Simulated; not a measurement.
# Sn: a strain scan

The task, for Sn: see how energy and stress answer to the strain pattern (1, 1, 0, 0, 0, 0).

Computed with an electronic-structure code (DFT r2SCAN, scalar-relativistic, plane waves, PAW, unless a step's input says otherwise).

## Step 1: The structure to begin with

The structure is cubic, space group Im-3m (No. 229). The conventional cell has a = 3.789 Å, b = 3.789 Å, c = 3.789 Å, α = 90.00°, β = 90.00°, γ = 90.00°. Around Sn (site symmetry m-3m) lie 8 Sn at 3.28 Å.

Coordinates:

```xyz
1
Lattice="-1.8947 1.8947 1.8947 1.8947 -1.8947 1.8947 1.8947 1.8947 -1.8947" Properties=species:S:1:pos:R:3 pbc="T T T"
Sn    0.0000    0.0000    0.0000
```

It goes back to an entry of the Materials Project, which need not be the stable form.

The cell is taken as given, not relaxed at this level.

## Step 2: Zero of energy

Reference values: F = -6038.3955 eV; pressure -0.37 GPa; largest force 0.000 eV/Å; gap on the mesh none (metal). It was computed beforehand with the settings of the runs below.

## Step 3: Next: a strain scan

The cell is strained by ε times the Voigt pattern (1, 1, 0, 0, 0, 0) (xx, yy, zz, yz, xz, xy; engineering shear), with fractional coordinates fixed (clamped ions). The stress on the pattern is the sum of the stress components weighted by it, tension positive.

## Step 4: Point ε = -0.1500

File input.yaml:

```yaml
crystal:
  lattice:
    - [-1.6104540463, 1.6104540463, 1.8946518192]
    - [1.6104540463, -1.6104540463, 1.8946518192]
    - [1.6104540463, 1.6104540463, -1.8946518192]
  atoms:
    - { symbol: Sn, position: [0.0, 0.0, 0.0] }
basis:
  ecutwfc: 500
kpoints:
  mp_grid: { grid: [18, 18, 18] }
hamiltonian:
  xc: r2scan
scf:
  occupations: { method: gaussian, width: 0.15 }
output:
  forces: true
  stress: true
  eigenvalues: true
```

Run with:

```bash
$ dft run input.yaml --threads 1 --pin off --max-ram 2560MiB --backend cpu --events-out ev --progress --plain --runs-dir out
```

Log:

```text
Warning: RAYON_NUM_THREADS=1 ignored (pool sized by the plan → 1); use --threads N
Engine: dft, x86_64-unknown-linux-gnu
Pseudopotentials: kind: paw
Pseudopotential: Sn, paw, valence charge 14, recommended cutoff 500 eV (meta_gga), Sn.paw
Functional definition: r2SCAN
  parameter k0 = 0.174
  parameter k1 = 0.065
  parameter a1 = 4.9479
  exchange = r2scan_x(k0 = k0, k1 = k1, a1 = a1)
  correlation = r2scan_c
Crystal: 1 atoms, lattice volume = 19.656 Å³
Basis set: ecut = 500 eV, 487 PW (Γ), exchange–correlation on 96×96×96 points (64 copies of the dense FFT grid, shifted against one another)
Bands: 11, of which v1, the nominal top of the filled ones, is band 7 counted from 1 (6 counted from 0)
Symmetry: 16 space group operations
Space group: I4/mmm (ITA 139), of the structure as read, at distance tolerance 2.7e-5 Å
k-points: 480 of 5832
Non-local potential: Sn, projectors of the file, l = 0: 2, l = 1: 2, l = 2: 2, l = 3: 2
PAW form: soft (Blöchl's): semilocal exchange-correlation on the pseudo side does not see the compensation charge
PAW frozen core: Sn, regenerated for the run's functional (the file was generated under x = pbe(κ = 0.804, μ = 0.2195149727645171), c = pbe(β = 0.06672455060314922))
PAW one-centre angular grid: Sn, 590 points (default); XC on 249 of its mesh's 2787 points in the sphere
Initial density: superposition of atomic densities (neutral atoms: chi_scale 0, normalization atom), corrected by the library's trained network
Initial wavefunctions: pseudopotential atomic-orbital guess
Functional: x = r2scan, c = r2scan; τ floored in thin density (d = 2e-4 eV/Å³)
SCF iter   1: F=—  HF=-6037.767759 eV  |F-HF|=—  |Δ(HF+E_count)|=         —  Δρ=6.21e-3  dr2=3.41e-3  dr2_τ=3.02e-3  ethr=1.77e-3  ⟨swp⟩=5.0  Hψ=30827  notcnv=0
preconditioner: auto → none  [metal: Δε(μ)=0.021 eV  Ē_g=26.204 eV  σ=0.150 eV  W_gap=0.08  n_scr=8 (ndim 8)  ℏωp=31.3 eV  f_vac=0.000  D(μ)=0.33/eV (n_scr^D=0)  sad-step TF]
SCF iter   2: F=—  HF=-6037.787095 eV  |F-HF|=—  |Δ(HF+E_count)|=   1.93e-2  Δρ=2.82e-3  dr2=7.18e-4  dr2_τ=1.13e-5  ethr=2.43e-5  ⟨swp⟩=2.1  Hψ=14087  notcnv=0  defer=117
SCF iter   3: F=—  HF=-6037.787456 eV  |F-HF|=—  |Δ(HF+E_count)|=   3.61e-4  Δρ=7.51e-4  dr2=5.38e-5  dr2_τ=1.47e-6  ethr=5.13e-6  ⟨swp⟩=2.1  Hψ=6433  notcnv=0  defer=117
SCF iter   4: F=—  HF=-6037.787486 eV  |F-HF|=—  |Δ(HF+E_count)|=   2.98e-5  Δρ=5.54e-5  dr2=2.66e-7  dr2_τ=1.08e-8  ethr=3.85e-7  ⟨swp⟩=2.9  Hψ=8487  notcnv=0  defer=117
iter 5 did not close the SCF: its close was put off for the readings that it lacked (scf_convergence_deferred on its scf_iter line)
SCF iter   5: F=-6037.787486 eV  HF=-6037.787486 eV  |F-HF|=4.66e-8  |Δ(HF+E_count)|=   3.79e-7  Δρ=1.10e-5  dr2=1.88e-8  dr2_τ=3.73e-10  ethr=1.90e-9  ⟨swp⟩=2.0  Hψ=8504  notcnv=0  defer=117
SCF iter   6: F=-6037.787486 eV  HF=-6037.787486 eV  |F-HF|=3.52e-9  |Δ(HF+E_count)|=   5.59e-8  Δρ=2.94e-6  dr2=1.42e-9  dr2_τ=2.27e-11  ethr=1.34e-10  ⟨swp⟩=3.4  Hψ=19901  notcnv=0
SCF 1 converged in 6 iterations: F = -6037.787486 eV  dr2 = 1.42e-9
SCF converged after 6 iterations
Free energy (F): -6037.787486 eV
Harris-Foulkes:  -6037.787486 eV  (|F-HF|=3.52e-9)
Internal energy: -6037.783749 eV  (E = F + TS)
E sigma→0 (E₀):  -6037.785617 eV
Entropy (-TS):   -0.003738 eV (-3.738 meV/atom)
Fermi energy:    16.620959 eV
--- Per-component energies (eV) ---
  E_band       = -17.692263
  E_kinetic    = 191.787254
  E_local      = -590.347521  (includes V_loc(G=0)·N_el)
  E_nonlocal   = -32.540573
  E_hartree    = 438.961507
  E_xc         = -377.623791
  E_vxc        = -108.707525  (∫ρ·V_xc dr)
  E_paw        = -4158.622756  (= ΣΔE_a)
  E_vpaw       = -362.683284  (= ΣTr[D̂ρ^β])
  E_aug_tail   = -0.000000  (compensation charges beyond the density's cutoff)
  E_vtau       = 6.876155  (kinetic-family band-sum trace: ∫τ·v_τ [+ j·A + Jᵃ·Aᵃ] dr)
  E_ewald      = -1510.133189
  E_core_change = 0.735320  (= ΣΔE_core)
  E_smearing   = -0.003738  (= −TS)
  E_closure    = 0.000000  (closes the sum)
  Σ components = -6037.787486   (vs F -6037.787486, Δ=0.00e0)
--- Forces (eV/Å), atoms counted from 1 ---
  atom   1  Sn    -0.00000000     0.00000000    -0.00000000
  max |Σ_I F_I| component: 4.93e-32 eV/Å
--- Stress (GPa, compression-positive) ---
       37.229003       0.000000      -0.000000
        0.000000      37.229003      -0.000000
       -0.000000       0.000000      33.387710
  P = ⅓ Tr σ = 35.9486 GPa (359.486 kbar)
--- Band table (eV; the first three rows and the last of 480) ---
  k-point 0: bands = ["-6.2975", "-6.2975", "-6.1674", "-6.0363", "-5.8847", "1.8781", "27.7372", "28.2222", "28.2222", "28.2885", "31.5247"]
  k-point 1: bands = ["-6.3039", "-6.2797", "-6.1670", "-6.0314", "-5.8876", "1.9811", "27.0614", "27.5847", "27.9347", "27.9392", "30.6317"]
  k-point 2: bands = ["-6.3222", "-6.2281", "-6.1683", "-6.0171", "-5.8944", "2.2913", "25.7564", "26.3567", "26.8788", "27.2404", "28.4647"]
  k-point 479: bands = ["-6.4490", "-6.3818", "-5.7973", "-5.7215", "-5.7215", "12.9073", "14.9492", "17.0254", "17.0254", "21.3568", "21.5487"]
```

Run time: 23 s. Hardware: 1 thread of Intel Xeon at 2.50GHz (Skylake/Cascade Lake), shared host; peak memory 0.48 GiB.

## Step 5: Point ε = 0.1125

input.yaml: that of step 4 with these lines changed.

```diff
@@ -2,5 +2,5 @@
   lattice:
-    - [-1.6104540463, 1.6104540463, 1.8946518192]
-    - [1.6104540463, -1.6104540463, 1.8946518192]
-    - [1.6104540463, 1.6104540463, -1.8946518192]
+    - [-2.1078001489, 2.1078001489, 1.8946518192]
+    - [2.1078001489, -2.1078001489, 1.8946518192]
+    - [2.1078001489, 2.1078001489, -1.8946518192]
   atoms:
```

Run with:

```bash
$ dft run input.yaml --threads 1 --pin off --max-ram 2560MiB --backend cpu --events-out ev --progress --plain --runs-dir out
```

Log:

```text
Warning: RAYON_NUM_THREADS=1 ignored (pool sized by the plan → 1); use --threads N
[... 9 set-up lines as earlier in the session ...]
Crystal: 1 atoms, lattice volume = 33.670 Å³
Basis set: ecut = 500 eV, 855 PW (Γ), exchange–correlation on 108×108×108 points (64 copies of the dense FFT grid, shifted against one another)
Bands: 11, of which v1, the nominal top of the filled ones, is band 7 counted from 1 (6 counted from 0)
[... 1 set-up line as earlier in the session ...]
Space group: I4/mmm (ITA 139), of the structure as read, at distance tolerance 3.2e-5 Å
k-points: 480 of 5832
[... 7 set-up lines as earlier in the session ...]
SCF iter   1: F=—  HF=-6038.230143 eV  |F-HF|=—  |Δ(HF+E_count)|=         —  Δρ=4.08e-3  dr2=2.60e-3  dr2_τ=8.01e-5  ethr=1.77e-3  ⟨swp⟩=5.0  Hψ=31147  notcnv=0
preconditioner: auto → Kerker (q_TF=auto, 2.357 Å⁻¹)  [metal: Δε(μ)=0.029 eV  Ē_g=23.269 eV  σ=0.150 eV  W_gap=0.11  n_scr=12 (ndim 8)  ℏωp=23.9 eV  f_vac=0.000  D(μ)=0.57/eV (n_scr^D=0)]
SCF iter   2: F=—  HF=-6038.233136 eV  |F-HF|=—  |Δ(HF+E_count)|=   2.99e-3  Δρ=2.08e-3  dr2=6.62e-4  dr2_τ=2.54e-5  ethr=1.86e-5  ⟨swp⟩=2.1  Hψ=12334  notcnv=0  defer=1
SCF iter   3: F=—  HF=-6038.233569 eV  |F-HF|=—  |Δ(HF+E_count)|=   4.34e-4  Δρ=5.59e-4  dr2=7.24e-5  dr2_τ=3.04e-6  ethr=4.73e-6  ⟨swp⟩=2.0  Hψ=6159  notcnv=0  defer=1
SCF iter   4: F=—  HF=-6038.233633 eV  |F-HF|=—  |Δ(HF+E_count)|=   6.38e-5  Δρ=1.59e-4  dr2=1.03e-5  dr2_τ=3.57e-8  ethr=5.17e-7  ⟨swp⟩=3.0  Hψ=8596  notcnv=0  defer=1
SCF iter   5: F=—  HF=-6038.233650 eV  |F-HF|=—  |Δ(HF+E_count)|=   1.63e-5  Δρ=3.63e-5  dr2=5.76e-7  dr2_τ=6.88e-9  ethr=7.37e-8  ⟨swp⟩=2.0  Hψ=6161  notcnv=0  defer=1
SCF iter   6: F=-6038.233651 eV  HF=-6038.233651 eV  |F-HF|=5.13e-8  |Δ(HF+E_count)|=   1.21e-6  Δρ=1.12e-5  dr2=2.42e-8  dr2_τ=1.08e-9  ethr=7.14e-10  ⟨swp⟩=7.6  Hψ=27005  notcnv=0
SCF 1 converged in 6 iterations: F = -6038.233651 eV  dr2 = 2.42e-8
SCF converged after 6 iterations
Free energy (F): -6038.233651 eV
Harris-Foulkes:  -6038.233651 eV  (|F-HF|=5.13e-8)
Internal energy: -6038.227123 eV  (E = F + TS)
E sigma→0 (E₀):  -6038.230387 eV
Entropy (-TS):   -0.006528 eV (-6.528 meV/atom)
Fermi energy:    7.927066 eV
--- Per-component energies (eV) ---
  E_band       = -128.485950
  E_kinetic    = 183.186391
  E_local      = -970.651493  (includes V_loc(G=0)·N_el)
  E_nonlocal   = -33.396372
  E_hartree    = 574.551630
  E_xc         = -373.773634
  E_vxc        = -103.185168  (∫ρ·V_xc dr)
  E_paw        = -4157.008084  (= ΣΔE_a)
  E_vpaw       = -360.275749  (= ΣTr[D̂ρ^β])
  E_aug_tail   = -0.000000  (compensation charges beyond the density's cutoff)
  E_vtau       = 6.733139  (kinetic-family band-sum trace: ∫τ·v_τ [+ j·A + Jᵃ·Aᵃ] dr)
  E_ewald      = -1261.870879
  E_core_change = 0.735320  (= ΣΔE_core)
  E_smearing   = -0.006528  (= −TS)
  E_closure    = 0.000000  (closes the sum)
  Σ components = -6038.233651   (vs F -6038.233651, Δ=0.00e0)
--- Forces (eV/Å), atoms counted from 1 ---
  atom   1  Sn     0.00000000     0.00000000     0.00000000
  max |Σ_I F_I| component: 9.86e-32 eV/Å
--- Stress (GPa, compression-positive) ---
       -6.425504      -0.000000      -0.000000
       -0.000000      -6.425504       0.000000
       -0.000000       0.000000      -7.545446
  P = ⅓ Tr σ = -6.7988 GPa (-67.988 kbar)
--- Band table (eV; the first three rows and the last of 480) ---
  k-point 0: bands = ["-14.3480", "-14.3306", "-14.3306", "-14.2829", "-14.2527", "-2.2871", "14.1529", "14.1529", "14.8999", "18.4595", "19.8739"]
  k-point 1: bands = ["-14.3463", "-14.3312", "-14.3274", "-14.2837", "-14.2533", "-2.2326", "13.5715", "14.1577", "14.7325", "18.5617", "19.5109"]
  k-point 2: bands = ["-14.3416", "-14.3326", "-14.3181", "-14.2860", "-14.2549", "-2.0694", "12.2926", "14.1666", "14.3108", "18.3784", "19.3452"]
  k-point 479: bands = ["-14.3536", "-14.3361", "-14.2323", "-14.2323", "-14.2168", "4.1885", "6.9889", "6.9889", "8.8275", "11.8945", "12.8754"]
```

It took 40 s on 1 thread of Intel Xeon at 2.50GHz (Skylake/Cascade Lake), shared host; peak memory 0.58 GiB.

## Step 6: At ε = -0.0750

input.yaml: that of step 5 with these lines changed.

```diff
@@ -2,5 +2,5 @@
   lattice:
-    - [-2.1078001489, 2.1078001489, 1.8946518192]
-    - [2.1078001489, -2.1078001489, 1.8946518192]
-    - [2.1078001489, 2.1078001489, -1.8946518192]
+    - [-1.7525529328, 1.7525529328, 1.8946518192]
+    - [1.7525529328, -1.7525529328, 1.8946518192]
+    - [1.7525529328, 1.7525529328, -1.8946518192]
   atoms:
```

Run with:

```bash
$ dft run input.yaml --threads 1 --pin off --max-ram 2560MiB --backend cpu --events-out ev --progress --plain --runs-dir out
```

Log:

```text
[... 31 lines left out ...]
SCF 1 converged in 6 iterations: F = -6038.290447 eV  dr2 = 3.64e-9
SCF converged after 6 iterations
Free energy (F): -6038.290447 eV
Harris-Foulkes:  -6038.290447 eV  (|F-HF|=1.26e-8)
Internal energy: -6038.285651 eV  (E = F + TS)
E sigma→0 (E₀):  -6038.288049 eV
Entropy (-TS):   -0.004796 eV (-4.796 meV/atom)
Fermi energy:    13.312026 eV
--- Per-component energies (eV) ---
  E_band       = -57.963190
  E_kinetic    = 188.161306
  E_local      = -713.661292  (includes V_loc(G=0)·N_el)
  E_nonlocal   = -32.891961
  E_hartree    = 481.107657
  E_xc         = -376.050491
  E_vxc        = -106.462113  (∫ρ·V_xc dr)
  E_paw        = -4158.205167  (= ΣΔE_a)
  E_vpaw       = -362.115829  (= ΣTr[D̂ρ^β])
  E_aug_tail   = -0.000000  (compensation charges beyond the density's cutoff)
  E_vtau       = 6.791535  (kinetic-family band-sum trace: ∫τ·v_τ [+ j·A + Jᵃ·Aᵃ] dr)
  E_ewald      = -1427.481023
  E_core_change = 0.735320  (= ΣΔE_core)
  E_smearing   = -0.004796  (= −TS)
  E_closure    = 0.000000  (closes the sum)
  Σ components = -6038.290447   (vs F -6038.290447, Δ=0.00e0)
--- Forces (eV/Å), atoms counted from 1 ---
  atom   1  Sn    -0.00000000     0.00000000     0.00000000
  max |Σ_I F_I| component: 6.16e-32 eV/Å
--- Stress (GPa, compression-positive) ---
       10.938482       0.000000       0.000000
        0.000000      10.938482      -0.000000
        0.000000       0.000000      11.152365
  P = ⅓ Tr σ = 11.0098 GPa (110.098 kbar)
--- Band table (eV; the first three rows and the last of 480) ---
  k-point 0: bands = ["-9.1912", "-9.1912", "-9.1552", "-8.9844", "-8.9284", "0.3499", "23.0009", "23.4574", "23.4574", "25.6723", "27.0862"]
  k-point 1: bands = ["-9.1943", "-9.1798", "-9.1531", "-8.9833", "-8.9309", "0.4352", "22.5342", "22.9179", "23.1527", "25.1539", "25.9482"]
  k-point 2: bands = ["-9.2032", "-9.1481", "-9.1467", "-8.9802", "-8.9374", "0.6918", "21.3525", "21.5489", "22.4294", "24.3468", "24.7262"]
  k-point 479: bands = ["-9.2533", "-9.2239", "-8.8644", "-8.8319", "-8.8319", "11.3726", "11.7638", "13.1504", "13.1504", "17.3174", "17.7586"]
```

Wall time 28 s (1 thread of Intel Xeon at 2.50GHz (Skylake/Cascade Lake), shared host); peak memory 0.51 GiB.

## Step 7: At ε = 0.0375

input.yaml: that of step 6 with these lines changed.

```diff
@@ -2,5 +2,5 @@
   lattice:
-    - [-1.7525529328, 1.7525529328, 1.8946518192]
-    - [1.7525529328, -1.7525529328, 1.8946518192]
-    - [1.7525529328, 1.7525529328, -1.8946518192]
+    - [-1.9657012624, 1.9657012624, 1.8946518192]
+    - [1.9657012624, -1.9657012624, 1.8946518192]
+    - [1.9657012624, 1.9657012624, -1.8946518192]
   atoms:
```

Run with:

```bash
$ dft run input.yaml --threads 1 --pin off --max-ram 2560MiB --backend cpu --events-out ev --progress --plain --runs-dir out
```

Log:

```text
Warning: RAYON_NUM_THREADS=1 ignored (pool sized by the plan → 1); use --threads N
[... 9 set-up lines as earlier in the session ...]
Crystal: 1 atoms, lattice volume = 29.284 Å³
Basis set: ecut = 500 eV, 735 PW (Γ), exchange–correlation on 100×100×100 points (64 copies of the dense FFT grid, shifted against one another)
Bands: 11, of which v1, the nominal top of the filled ones, is band 7 counted from 1 (6 counted from 0)
[... 1 set-up line as earlier in the session ...]
Space group: I4/mmm (ITA 139), of the structure as read, at distance tolerance 3.1e-5 Å
k-points: 480 of 5832
[... 7 set-up lines as earlier in the session ...]
SCF iter   1: F=—  HF=-6038.366576 eV  |F-HF|=—  |Δ(HF+E_count)|=         —  Δρ=4.33e-3  dr2=2.31e-3  dr2_τ=1.30e-4  ethr=1.77e-3  ⟨swp⟩=5.0  Hψ=30653  notcnv=0
preconditioner: auto → Kerker (q_TF=auto, 2.413 Å⁻¹)  [metal: Δε(μ)=0.002 eV  Ē_g=23.906 eV  σ=0.150 eV  W_gap=0.01  n_scr=12 (ndim 8)  ℏωp=25.7 eV  f_vac=0.000  D(μ)=0.53/eV (n_scr^D=0)]
SCF iter   2: F=—  HF=-6038.371213 eV  |F-HF|=—  |Δ(HF+E_count)|=   4.64e-3  Δρ=2.28e-3  dr2=6.34e-4  dr2_τ=2.16e-5  ethr=1.65e-5  ⟨swp⟩=2.8  Hψ=12653  notcnv=0  defer=1
SCF iter   3: F=—  HF=-6038.371654 eV  |F-HF|=—  |Δ(HF+E_count)|=   4.40e-4  Δρ=4.65e-4  dr2=3.75e-5  dr2_τ=2.10e-6  ethr=4.53e-6  ⟨swp⟩=2.1  Hψ=6433  notcnv=0  defer=1
SCF iter   4: F=—  HF=-6038.371692 eV  |F-HF|=—  |Δ(HF+E_count)|=   3.84e-5  Δρ=1.31e-4  dr2=4.55e-6  dr2_τ=2.62e-8  ethr=2.68e-7  ⟨swp⟩=2.6  Hψ=8464  notcnv=0  defer=1
SCF iter   5: F=—  HF=-6038.371701 eV  |F-HF|=—  |Δ(HF+E_count)|=   8.68e-6  Δρ=4.21e-5  dr2=5.56e-7  dr2_τ=6.23e-9  ethr=3.25e-8  ⟨swp⟩=2.0  Hψ=6146  notcnv=0  defer=1
SCF iter   6: F=-6038.371703 eV  HF=-6038.371702 eV  |F-HF|=2.37e-7  |Δ(HF+E_count)|=   1.64e-6  Δρ=2.00e-5  dr2=7.59e-8  dr2_τ=2.70e-9  ethr=7.14e-10  ⟨swp⟩=8.0  Hψ=28101  notcnv=0
SCF 1 converged in 6 iterations: F = -6038.371703 eV  dr2 = 7.59e-8
SCF converged after 6 iterations
Free energy (F): -6038.371703 eV
Harris-Foulkes:  -6038.371702 eV  (|F-HF|=2.37e-7)
Internal energy: -6038.365717 eV  (E = F + TS)
E sigma→0 (E₀):  -6038.368710 eV
Entropy (-TS):   -0.005986 eV (-5.986 meV/atom)
Fermi energy:    9.723266 eV
--- Per-component energies (eV) ---
  E_band       = -104.290099
  E_kinetic    = 184.677744
  E_local      = -875.142876  (includes V_loc(G=0)·N_el)
  E_nonlocal   = -33.241152
  E_hartree    = 538.926035
  E_xc         = -374.491701
  E_vxc        = -104.204303  (∫ρ·V_xc dr)
  E_paw        = -4157.447647  (= ΣΔE_a)
  E_vpaw       = -360.965159  (= ΣTr[D̂ρ^β])
  E_aug_tail   = -0.000000  (compensation charges beyond the density's cutoff)
  E_vtau       = 6.731958  (kinetic-family band-sum trace: ∫τ·v_τ [+ j·A + Jᵃ·Aᵃ] dr)
  E_ewald      = -1322.381440
  E_core_change = 0.735320  (= ΣΔE_core)
  E_smearing   = -0.005986  (= −TS)
  E_closure    = -0.000000  (closes the sum)
  Σ components = -6038.371703   (vs F -6038.371703, Δ=0.00e0)
--- Forces (eV/Å), atoms counted from 1 ---
  atom   1  Sn     0.00000000     0.00000000     0.00000000
  max |Σ_I F_I| component: 8.63e-32 eV/Å
--- Stress (GPa, compression-positive) ---
       -3.196556       0.000000       0.000000
        0.000000      -3.196556      -0.000000
        0.000000      -0.000000      -4.062594
  P = ⅓ Tr σ = -3.4852 GPa (-34.852 kbar)
--- Band table (eV; the first three rows and the last of 480) ---
  k-point 0: bands = ["-12.5652", "-12.5587", "-12.5587", "-12.4523", "-12.4339", "-1.3772", "17.3556", "17.3556", "17.6138", "21.9104", "22.3439"]
  k-point 1: bands = ["-12.5631", "-12.5597", "-12.5532", "-12.4536", "-12.4344", "-1.3120", "16.7189", "17.3157", "17.3611", "21.3182", "21.8468"]
  k-point 2: bands = ["-12.5627", "-12.5574", "-12.5374", "-12.4574", "-12.4358", "-1.1166", "15.2714", "16.7594", "17.1897", "20.5925", "21.0632"]
  k-point 479: bands = ["-12.5803", "-12.5687", "-12.3908", "-12.3908", "-12.3797", "6.9205", "8.9853", "8.9853", "9.6982", "13.8258", "14.1410"]
```

Run time: 32 s. Hardware: 1 thread of Intel Xeon at 2.50GHz (Skylake/Cascade Lake), shared host; peak memory 0.54 GiB.

(Part 1 of 2 ends here.)
